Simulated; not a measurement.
# TaN: a listed cell, distorted in several ways

Aim: see how energy, forces, stress and gap of TaN answer to further strains and shifts, swapped elements, distortions that keep the symmetry, other functionals. Nothing is relaxed unless a step says so.

Method: DFT PBE, scalar-relativistic, plane waves, PAW.

2 further runs of the same task are left out: 1 that didn't finish, 1 set aside as unsound or not needed.

## Step 1: The structure to begin with

Symmetry: P6_3mc, No. 186, hexagonal system. The conventional cell has a = 3.050 Å, b = 3.050 Å, c = 4.940 Å, α = 90.00°, β = 90.00°, γ = 120.00°. Ta (site symmetry 3m) is surrounded by 4 N at 1.85 to 1.90 Å. Around N (site symmetry 3m) lie 4 Ta at 1.85 to 1.90 Å.

Coordinates:

```xyz
4
Lattice="3.0500 0.0000 0.0000 -1.5250 2.6414 0.0000 0.0000 0.0000 4.9400" Properties=species:S:1:pos:R:3 pbc="T T T"
Ta    0.0000    1.7609    0.0000
Ta    1.5250    0.8805    2.4700
N     0.0000    1.7609    1.9019
N     1.5250    0.8805    4.3719
```

The structure comes from the Crystallography Open Database.

## Step 2: Functional and cell changed: PBEsol

Against the listed cell: strain xx, yy, zz, yz, xz, xy = +1.5, +1.5, +4.5, +0.0, +0.0, +0.0 %; atoms moved by 0.15 Å root mean square, at most 0.15 Å.

Contents of input.yaml:

```yaml
crystal:
  lattice:
    - [3.0955986068, 0.0, 0.0]
    - [-1.5477993035, 2.6808670335, 0.0]
    - [0.0, 0.0, 5.162053]
  atoms:
    - { symbol: Ta, position: [0.3333333333, 0.6666666667, -0.0303643725] }
    - { symbol: Ta, position: [0.6666666667, 0.3333333333, 0.4696356275] }
    - { symbol: "N", position: [0.3333333333, 0.6666666667, 0.4153643725] }
    - { symbol: "N", position: [0.6666666667, 0.3333333333, 0.9153643725] }
basis:
  ecutwfc: 420
kpoints:
  mp_grid: { grid: [15, 15, 8] }
hamiltonian:
  xc: pbesol
scf:
  occupations: { method: gaussian, width: 0.1 }
output:
  forces: true
  stress: true
  eigenvalues: true
  populations: true
  write_density: true
  write_potential: true
  elf: true
  volumetric_format: npy
```

The run is started by

```console
$ dft run input.yaml --threads 1 --pin off --max-ram 1331MiB --backend cpu --events-out ev --progress --plain --runs-dir out
```

Output (excerpt; [...] marks lines left out):

```text
Warning: RAYON_NUM_THREADS=1 ignored (pool sized by the plan → 1); use --threads N
[...]
Pseudopotentials: kind: paw
Pseudopotential: Ta, paw, valence charge 13, recommended cutoff 420 eV (normal), Ta.paw
Pseudopotential: N, paw, valence charge 5, recommended cutoff 420 eV (normal), N.paw
Functional definition: PBEsol
[...]
Crystal: 4 atoms, lattice volume = 42.839 Å³
Basis set: ecut = 420 eV, 809 PW (Γ), exchange–correlation on 48×48×72 points (8 copies of the dense FFT grid, shifted against one another)
Bands: 22, of which v1, the nominal top of the filled ones, is band 18 counted from 1 (17 counted from 0)
Symmetry: 12 space group operations
Space group: P63mc (ITA 186), of the structure as read, at distance tolerance 3.5e-5 Å
k-points: 135 of 1800 (time reversal used)
[...]
SCF iter   1: F=—  HF=-20368.432009 eV  |F-HF|=—  |Δ(HF+E_count)|=         —  Δρ=2.39e-2  dr2=1.78e-1  ethr=1.77e-3  ⟨swp⟩=5.4  Hψ=13747  notcnv=0
[...]
SCF iter   6: F=-20368.379211 eV  HF=-20368.379211 eV  |F-HF|=3.17e-8  |Δ(HF+E_count)|=   3.12e-7  Δρ=1.60e-5  dr2=8.08e-8  ethr=2.78e-10  ⟨swp⟩=8.5  Hψ=22860  notcnv=0
[...]
SCF converged after 6 iterations
Free energy (F): -20368.379211 eV
[...]
E sigma→0 (E₀):  -20368.374567 eV
Entropy (-TS):   -0.009289 eV (-2.322 meV/atom)
Fermi energy:    20.722932 eV
[...]
--- Forces (eV/Å), atoms counted from 1 ---
  atom   1  Ta    -0.00000000     0.00000000     2.23182587
  atom   2  Ta     0.00000000     0.00000000     2.23182587
  atom   3  N      0.00000000     0.00000000    -2.23182630
  atom   4  N      0.00000000    -0.00000000    -2.23182630
[...]
--- Stress (GPa, compression-positive) ---
      151.332268       0.000000      -0.000000
        0.000000     151.332268       0.000000
       -0.000000      -0.000000       7.963204
  P = ⅓ Tr σ = 103.5426 GPa (1035.426 kbar)
--- Band table (eV; the first three rows and the last of 135) ---
  k-point 0: bands = ["-47.5090", "-47.4543", "-14.7129", "-14.2760", "-14.2760", "-14.1662", "-14.1662", "-13.8951", "2.0611", "2.8932", "12.0764", "12.0764", "12.4205", "12.4205", "13.3107", "14.2846", "19.1351", "20.7472", "20.7472", "23.1585", "23.5026", "23.5026"]
[...]
--- Löwdin populations: 4 sites ---
  site symbol       q [e]
     0     Ta     12.3959
     1     Ta     12.3959
     2      N      5.5070
     3      N      5.5070
  spilling = 0.005391 (of n_electrons = 36.000000)
```

Run time: 32 s. Hardware: 1 thread of an x86-64 CPU, shared host; peak memory 0.42 GiB.

By site:

| atom | Löwdin electrons |
| --- | --- |
| Ta1 | 12.40 |
| Ta2 | 12.40 |
| N3 | 5.51 |
| N4 | 5.51 |

The Löwdin counts miss 0.19 of the 36 electrons, which the atomic orbitals do not span, so they are no charges.

Density in a lattice plane of the grid's cell (edges 3.10 and 5.16 Å, at 0.333 of the third edge), which holds Ta and N.

Ten even steps from ' ' (0.17 e/Å³) to '@' (4.47 e/Å³):
```
....::......::==##%%##**--..
............::==##%%%%**==..
            ..--++****==::..
              ..::----::..  
                ......      
                            
                ........    
            ..::==++++==::  
          ..::**%%@@@@%%==..
..        ..==%%@@%%@@@@##--
............==%%@@%%%%@@##--
..  ........--**@@@@@@%%++::
            ..--++****==::..
                ..::::..    
                            
                            
                            
                            
    ....      ....::::....  
..............::==++++--::..
```
Columns run along the first of these edges and rows up along the second, over one cell in 14 and 20 even steps from the bottom left corner. Atoms in the plane (fractional): Ta at (0.67, 0.47), N at (0.67, 0.92).

ELF in the same plane.

Ten even steps from '0' (0.13) to '9' (0.79):
```
12332379623795
11221389501796
10000379755896
10000268989974
11111235666543
12221111111111
01221000122100
01221025777641
01331158867873
02542268401684
14663268401684
14763248756872
14653125898741
13442101455310
12222100000001
11111111000011
00000111111111
00000013455431
01221136888852
02442269977984
```
Columns run along the first of these edges and rows up along the second, over one cell in 14 and 20 even steps from the bottom left corner. Atoms in the plane (fractional): Ta at (0.67, 0.47), N at (0.67, 0.92).

Both are smooth fields of the valence electrons: close to the nuclei they are not physical.

Maxima of ELF outside the ion cores: 0.82 beside N, off the lines to its neighbours, 0.6 Å from N; 0.82 on the N–Ta line, 0.6 Å from N; 0.81 in the shell around N, 0.6 Å from N.

## Step 3: A distortion that keeps the symmetry

Against the listed cell: strain xx, yy, zz, yz, xz, xy = +4.5, +4.5, +3.0, +0.0, +0.0, +0.0 %; atoms moved by 0.03 Å root mean square, at most 0.03 Å.

Contents of input.yaml:

```yaml
crystal:
  lattice:
    - [3.1881356399, 0.0, 0.0]
    - [-1.59406782, 2.7610064549, 0.0]
    - [0.0, 0.0, 5.0896326]
  atoms:
    - { symbol: Ta, position: [0.3333333333, 0.6666666667, -0.0060728745] }
    - { symbol: Ta, position: [0.6666666667, 0.3333333333, 0.4939271255] }
    - { symbol: "N", position: [0.3333333333, 0.6666666667, 0.3910728745] }
    - { symbol: "N", position: [0.6666666667, 0.3333333333, 0.8910728745] }
basis:
  ecutwfc: 420
kpoints:
  mp_grid: { grid: [15, 15, 8] }
hamiltonian:
  xc: pbe
scf:
  occupations: { method: gaussian, width: 0.1 }
output:
  forces: true
  stress: true
  eigenvalues: true
  populations: true
  write_density: true
  write_potential: true
  elf: true
  volumetric_format: npy
```

The run is started by

```console
$ dft run input.yaml --threads 1 --pin off --max-ram 1331MiB --backend cpu --events-out ev --progress --plain --runs-dir out
```

Output:

```text
Warning: RAYON_NUM_THREADS=1 ignored (pool sized by the plan → 1); use --threads N
Engine: dft, x86_64-unknown-linux-gnu
[... 3 set-up lines as earlier in the session ...]
Functional definition: PBE
  parameter kappa = 0.804
  parameter beta = 0.06672455060314922
  exchange = pbe_x(kappa = kappa, mu = beta*pi^2/3)
  correlation = pbe_c(beta = beta)
Crystal: 4 atoms, lattice volume = 44.801 Å³
Basis set: ecut = 420 eV, 857 PW (Γ), exchange–correlation on 48×48×72 points (8 copies of the dense FFT grid, shifted against one another)
Bands: 22, of which v1, the nominal top of the filled ones, is band 18 counted from 1 (17 counted from 0)
[... 1 set-up line as earlier in the session ...]
Space group: P63mc (ITA 186), of the structure as read, at distance tolerance 3.6e-5 Å
k-points: 135 of 1800 (time reversal used)
Non-local potential: Ta, projectors of the file, l = 0: 3, l = 1: 2, l = 2: 2, l = 3: 1
Non-local potential: N, projectors of the file, l = 0: 2, l = 1: 2, l = 2: 1
PAW form: soft (Blöchl's): semilocal exchange-correlation on the pseudo side does not see the compensation charge
PAW one-centre angular grid: Ta, 590 points (default); XC on 64 Gauss nodes
PAW one-centre angular grid: N, 110 points (default); XC on 64 Gauss nodes
Initial density: superposition of atomic densities (neutral atoms: chi_scale 0, normalization atom), corrected by the library's trained network
Initial wavefunctions: pseudopotential atomic-orbital guess
Functional: x = pbe(κ = 0.804, μ = 0.2195149727645171), c = pbe(β = 0.06672455060314922)
SCF iter   1: F=—  HF=-20632.920969 eV  |F-HF|=—  |Δ(HF+E_count)|=         —  Δρ=2.00e-2  dr2=1.69e-1  ethr=1.77e-3  ⟨swp⟩=5.1  Hψ=13534  notcnv=0
preconditioner: auto → Kerker (q_TF=auto, 2.631 Å⁻¹)  [metal: Δε(μ)=0.006 eV  Ē_g=9.465 eV  σ=0.100 eV  W_gap=0.03  n_scr=22 (ndim 8)  ℏωp=24.8 eV  f_vac=0.000  D(μ)=1.78/eV (n_scr^D=22)]
SCF iter   2: F=—  HF=-20632.881382 eV  |F-HF|=—  |Δ(HF+E_count)|=   3.96e-2  Δρ=6.23e-3  dr2=1.23e-2  ethr=4.70e-4  ⟨swp⟩=2.2  Hψ=5153  notcnv=0  defer=8
SCF iter   3: F=—  HF=-20632.879215 eV  |F-HF|=—  |Δ(HF+E_count)|=   2.17e-3  Δρ=3.00e-3  dr2=3.19e-3  ethr=3.42e-5  ⟨swp⟩=1.7  Hψ=3838  notcnv=0  defer=8
SCF iter   4: F=—  HF=-20632.878644 eV  |F-HF|=—  |Δ(HF+E_count)|=   5.71e-4  Δρ=5.02e-4  dr2=8.74e-5  ethr=8.87e-6  ⟨swp⟩=2.5  Hψ=4380  notcnv=0  defer=8
SCF iter   5: F=—  HF=-20632.878600 eV  |F-HF|=—  |Δ(HF+E_count)|=   4.37e-5  Δρ=1.05e-4  dr2=3.00e-6  ethr=2.43e-7  ⟨swp⟩=2.5  Hψ=4933  notcnv=0  defer=8
SCF iter   6: F=-20632.878600 eV  HF=-20632.878600 eV  |F-HF|=1.62e-8  |Δ(HF+E_count)|=   2.06e-7  Δρ=1.45e-5  dr2=4.28e-8  ethr=2.78e-10  ⟨swp⟩=7.9  Hψ=22022  notcnv=0
SCF 1 converged in 6 iterations: F = -20632.878600 eV  dr2 = 4.28e-8
SCF converged after 6 iterations
Free energy (F): -20632.878600 eV
Harris-Foulkes:  -20632.878600 eV  (|F-HF|=1.62e-8)
Internal energy: -20632.869498 eV  (E = F + TS)
E sigma→0 (E₀):  -20632.874049 eV
Entropy (-TS):   -0.009101 eV (-2.275 meV/atom)
Fermi energy:    20.053934 eV
--- Per-component energies (eV) ---
  E_band       = -135.902965
  E_kinetic    = 1022.499787
  E_local      = -1500.650844  (includes V_loc(G=0)·N_el)
  E_nonlocal   = 128.215135
  E_hartree    = 527.614672
  E_xc         = -563.948547
  E_vxc        = -569.958635  (∫ρ·V_xc dr)
  E_paw        = -17053.498642  (= ΣΔE_a)
  E_vpaw       = -271.239028  (= ΣTr[D̂ρ^β])
  E_aug_tail   = 0.000523  (compensation charges beyond the density's cutoff)
  E_ewald      = -3193.101582
  E_smearing   = -0.009101  (= −TS)
  E_closure    = 0.000000  (closes the sum)
  Σ components = -20632.878600   (vs F -20632.878600, Δ=0.00e0)
--- Forces (eV/Å), atoms counted from 1 ---
  atom   1  Ta     0.00000000    -0.00000000     1.95876519
  atom   2  Ta    -0.00000000     0.00000000     1.95876519
  atom   3  N      0.00000000    -0.00000000    -1.95870465
  atom   4  N     -0.00000000     0.00000000    -1.95870465
  max |Σ_I F_I| component: 1.21e-4 eV/Å
--- Stress (GPa, compression-positive) ---
       77.149323      -0.000000       0.000000
       -0.000000      77.149323       0.000000
        0.000000       0.000000      44.857993
  P = ⅓ Tr σ = 66.3855 GPa (663.855 kbar)
--- Band table (eV; the first three rows and the last of 135) ---
  k-point 0: bands = ["-48.5004", "-48.4442", "-15.8035", "-15.1316", "-15.1316", "-15.0014", "-15.0014", "-14.9279", "1.4844", "2.7427", "11.9777", "11.9777", "12.6481", "12.6563", "12.6563", "12.7005", "19.3779", "19.3779", "19.4063", "22.3950", "22.4001", "22.4001"]
  k-point 1: bands = ["-48.4983", "-48.4463", "-15.7727", "-15.1267", "-15.1267", "-15.0064", "-15.0064", "-14.9642", "1.5555", "2.7226", "11.9920", "11.9920", "12.5038", "12.5519", "12.6173", "12.6173", "19.5097", "19.5097", "19.6555", "22.3742", "22.3742", "22.5492"]
  k-point 2: bands = ["-48.4923", "-48.4525", "-15.6841", "-15.1127", "-15.1127", "-15.0660", "-15.0206", "-15.0206", "1.7507", "2.6526", "12.0377", "12.0377", "12.1820", "12.2143", "12.5141", "12.5141", "19.8885", "19.8885", "20.2756", "22.2107", "22.2107", "22.6761"]
  k-point 134: bands = ["-48.4355", "-48.4355", "-15.7922", "-15.7922", "-15.4499", "-15.4499", "-15.1155", "-15.1155", "3.6938", "3.6938", "11.8174", "11.8174", "13.1424", "13.1424", "14.0995", "14.0995", "18.2191", "18.2191", "21.9435", "21.9435", "22.1271", "22.1271"]
--- Löwdin populations: 4 sites ---
  site symbol       q [e]
     0     Ta     12.3198
     1     Ta     12.3198
     2      N      5.5740
     3      N      5.5740
  spilling = 0.005902 (of n_electrons = 36.000000)
```

It took 31 s on 1 thread of an x86-64 CPU, shared host; peak memory 0.43 GiB.

By site:

| atom | Löwdin electrons |
| --- | --- |
| Ta1 | 12.32 |
| Ta2 | 12.32 |
| N3 | 5.57 |
| N4 | 5.57 |

The Löwdin counts miss 0.21 of the 36 electrons, which the atomic orbitals do not span, so they are no charges.

Density in a lattice plane of the grid's cell (edges 3.19 and 5.09 Å, at 0.333 of the third edge), which holds Ta and N.

Ten even steps from ' ' (0.15 e/Å³) to '@' (4.48 e/Å³):
```
  ..............--++####**==::..
            ..::==##%%%%##++::..
              ..--**######==::..
              ..::--++++==::..  
                ....::::::..    
                  ........      
                ..::----::..    
              ..==**##%%##++::  
            ..--##@@@@@@@@%%==..
            ..==%%@@%%##@@@@**::
            ..==##@@@@@@@@%%++::
            ..::++##@@@@%%++--..
                ..--====--::..  
                    ....        
                                
                                
                                
                                
    ......        ........      
  ..........  ....::------::..  
```
Columns run along the first of these edges and rows up along the second, over one cell in 16 and 20 even steps from the bottom left corner. Atoms in the plane (fractional): Ta at (0.67, 0.49), N at (0.67, 0.89).

ELF in the same plane.

Values, 12 rows by 8 columns:
```
0.22 0.21 0.20 0.42 0.79 0.23 0.47 0.78
0.30 0.11 0.13 0.49 0.78 0.46 0.61 0.77
0.28 0.19 0.20 0.35 0.58 0.67 0.65 0.51
0.17 0.26 0.23 0.15 0.23 0.36 0.33 0.18
0.14 0.27 0.22 0.22 0.69 0.63 0.69 0.57
0.18 0.42 0.33 0.32 0.71 0.09 0.31 0.69
0.23 0.58 0.49 0.23 0.67 0.59 0.67 0.53
0.30 0.54 0.50 0.23 0.29 0.57 0.51 0.19
0.28 0.31 0.31 0.26 0.17 0.14 0.14 0.19
0.17 0.14 0.15 0.19 0.20 0.18 0.19 0.21
0.14 0.27 0.24 0.16 0.33 0.49 0.47 0.25
0.18 0.39 0.33 0.26 0.71 0.76 0.78 0.58
```
Columns run along the first of these edges and rows up along the second, over one cell in 8 and 12 even steps from the bottom left corner. Atoms in the plane (fractional): Ta at (0.67, 0.49), N at (0.67, 0.89).

Both are smooth fields of the valence electrons: close to the nuclei they are not physical.

Maxima of ELF outside the ion cores: 0.81 in the shell around N, 0.6 Å from N; 0.48 between the atoms, 1.9 Å from Ta.

## Step 4: A change within the space group

What differs from the listed cell: strain xx, yy, zz, yz, xz, xy = -4.4, -4.4, -2.9, +0.0, +0.0, +0.0 %; atoms moved by 0.10 Å root mean square, at most 0.10 Å.

Contents of input.yaml:

```yaml
crystal:
  lattice:
    - [2.9156790425, 0.0, 0.0]
    - [-1.4578395213, 2.5250521201, 0.0]
    - [0.0, 0.0, 4.7965424]
  atoms:
    - { symbol: Ta, position: [0.3333333333, 0.6666666667, 0.020242915] }
    - { symbol: Ta, position: [0.6666666667, 0.3333333333, 0.520242915] }
    - { symbol: "N", position: [0.3333333333, 0.6666666667, 0.364757085] }
    - { symbol: "N", position: [0.6666666667, 0.3333333333, 0.864757085] }
basis:
  ecutwfc: 420
kpoints:
  mp_grid: { grid: [15, 15, 8] }
hamiltonian:
  xc: pbe
scf:
  occupations: { method: gaussian, width: 0.1 }
output:
  forces: true
  stress: true
  eigenvalues: true
  populations: true
```

The run is started by

```console
$ dft run input.yaml --threads 1 --pin off --max-ram 1331MiB --backend cpu --events-out ev --progress --plain --runs-dir out
```

Output (excerpt; [...] marks lines left out):

```text
Warning: RAYON_NUM_THREADS=1 ignored (pool sized by the plan → 1); use --threads N
[...]
[... 4 set-up lines as earlier in the session ...]
[...]
Crystal: 4 atoms, lattice volume = 35.313 Å³
Basis set: ecut = 420 eV, 701 PW (Γ), exchange–correlation on 40×40×72 points (8 copies of the dense FFT grid, shifted against one another)
Bands: 22, of which v1, the nominal top of the filled ones, is band 18 counted from 1 (17 counted from 0)
[... 1 set-up line as earlier in the session ...]
Space group: P63mc (ITA 186), of the structure as read, at distance tolerance 3.3e-5 Å
k-points: 135 of 1800 (time reversal used)
[...]
SCF converged after 6 iterations
Free energy (F): -20624.568282 eV
[...]
E sigma→0 (E₀):  -20624.564603 eV
Entropy (-TS):   -0.007358 eV (-1.839 meV/atom)
Fermi energy:    25.455439 eV
[...]
--- Forces (eV/Å), atoms counted from 1 ---
  atom   1  Ta    -0.00000000     0.00000000    -6.27966914
  atom   2  Ta    -0.00000000     0.00000000    -6.27966914
  atom   3  N      0.00000000    -0.00000000     6.27983945
  atom   4  N      0.00000000     0.00000000     6.27983945
[...]
--- Stress (GPa, compression-positive) ---
      199.341216       0.000000       0.000000
        0.000000     199.341216      -0.000000
        0.000000      -0.000000     351.875888
  P = ⅓ Tr σ = 250.1861 GPa (2501.861 kbar)
--- Band table (eV; the first three rows and the last of 135) ---
[... band rows left out ...]
[...]
--- Löwdin populations: 4 sites ---
  site symbol       q [e]
     0     Ta     12.4605
     1     Ta     12.4605
     2      N      5.4401
     3      N      5.4401
  spilling = 0.005522 (of n_electrons = 36.000000)
```

Run time: 25 s. Hardware: 1 thread of an x86-64 CPU, shared host; peak memory 0.4 GiB.

Per atom:

| atom | Löwdin electrons |
| --- | --- |
| Ta1 | 12.46 |
| Ta2 | 12.46 |
| N3 | 5.44 |
| N4 | 5.44 |

The Löwdin counts miss 0.20 of the 36 electrons, which the atomic orbitals do not span, so they are no charges.

## Step 5: Substitution of an element, cell strained: N → As, first probe

The change: As takes all sites of N, and lengths are scaled by 1.120 as a first guess of the size; strain xx, yy, zz, yz, xz, xy = -3.2, -3.2, -3.2, +0.0, +0.0, +0.0 %.

Contents of input.yaml:

```yaml
crystal:
  lattice:
    - [3.304058183, 0.0, 0.0]
    - [-1.6520290916, 2.8613983221, 0.0]
    - [0.0, 0.0, 5.3514890453]
  atoms:
    - { symbol: Ta, position: [0.3333333333, 0.6666666667, 0.0] }
    - { symbol: Ta, position: [0.6666666667, 0.3333333333, 0.5] }
    - { symbol: As, position: [0.3333333333, 0.6666666667, 0.385] }
    - { symbol: As, position: [0.6666666667, 0.3333333333, 0.885] }
basis:
  ecutwfc: 420
kpoints:
  mp_grid: { grid: [6, 6, 4] }
hamiltonian:
  xc: pbe
scf:
  occupations: { method: gaussian, width: 0.1 }
output:
  forces: true
  stress: true
  eigenvalues: true
```

The run is started by

```console
$ dft run input.yaml --threads 1 --pin off --max-ram 1331MiB --backend cpu --events-out ev --progress --plain --runs-dir out
```

Output (excerpt; [...] marks lines left out):

```text
Warning: RAYON_NUM_THREADS=1 ignored (pool sized by the plan → 1); use --threads N
[...]
[... 2 set-up lines as earlier in the session ...]
Pseudopotential: As, paw, valence charge 15, recommended cutoff 420 eV (normal), As.paw
[... 1 set-up line as earlier in the session ...]
[...]
Crystal: 4 atoms, lattice volume = 50.594 Å³
Basis set: ecut = 420 eV, 989 PW (Γ), exchange–correlation on 48×48×72 points (8 copies of the dense FFT grid, shifted against one another)
Bands: 34, of which v1, the nominal top of the filled ones, is band 28 counted from 1 (27 counted from 0)
[... 1 set-up line as earlier in the session ...]
Space group: P63mc (ITA 186), of the structure as read, at distance tolerance 3.7e-5 Å
k-points: 21 of 144 (time reversal used)
[...]
SCF iter   1: F=—  HF=-29553.027944 eV  |F-HF|=—  |Δ(HF+E_count)|=         —  Δρ=8.23e-3  dr2=3.06e-2  ethr=1.77e-3  ⟨swp⟩=5.7  Hψ=2866  notcnv=0
[...]
SCF iter   7: F=-29553.022767 eV  HF=-29553.022767 eV  |F-HF|=3.18e-9  |Δ(HF+E_count)|=   3.64e-8  Δρ=5.81e-6  dr2=1.81e-8  ethr=1.79e-10  ⟨swp⟩=8.5  Hψ=3259  notcnv=0
[...]
SCF converged after 7 iterations
Free energy (F): -29553.022767 eV
[...]
E sigma→0 (E₀):  -29553.017274 eV
Entropy (-TS):   -0.010987 eV (-2.747 meV/atom)
Fermi energy:    24.113253 eV
[...]
--- Forces (eV/Å), atoms counted from 1 ---
  atom   1  Ta     0.00000000    -0.00000000     2.51066914
  atom   2  Ta    -0.00000000     0.00000000     2.51066914
  atom   3  As     0.00000000    -0.00000000    -2.51067954
  atom   4  As    -0.00000000     0.00000000    -2.51067954
[...]
--- Stress (GPa, compression-positive) ---
      263.954331      -0.000000      -0.000000
       -0.000000     263.954331       0.000000
       -0.000000       0.000000     219.502831
  P = ⅓ Tr σ = 249.1372 GPa (2491.372 kbar)
--- Band table (eV; the first three rows and the last of 21) ---
[...]
```

Run time: 7.1 s. Hardware: 1 thread of an x86-64 CPU, shared host; peak memory 0.33 GiB.

(Continued in part 2 of 2.)
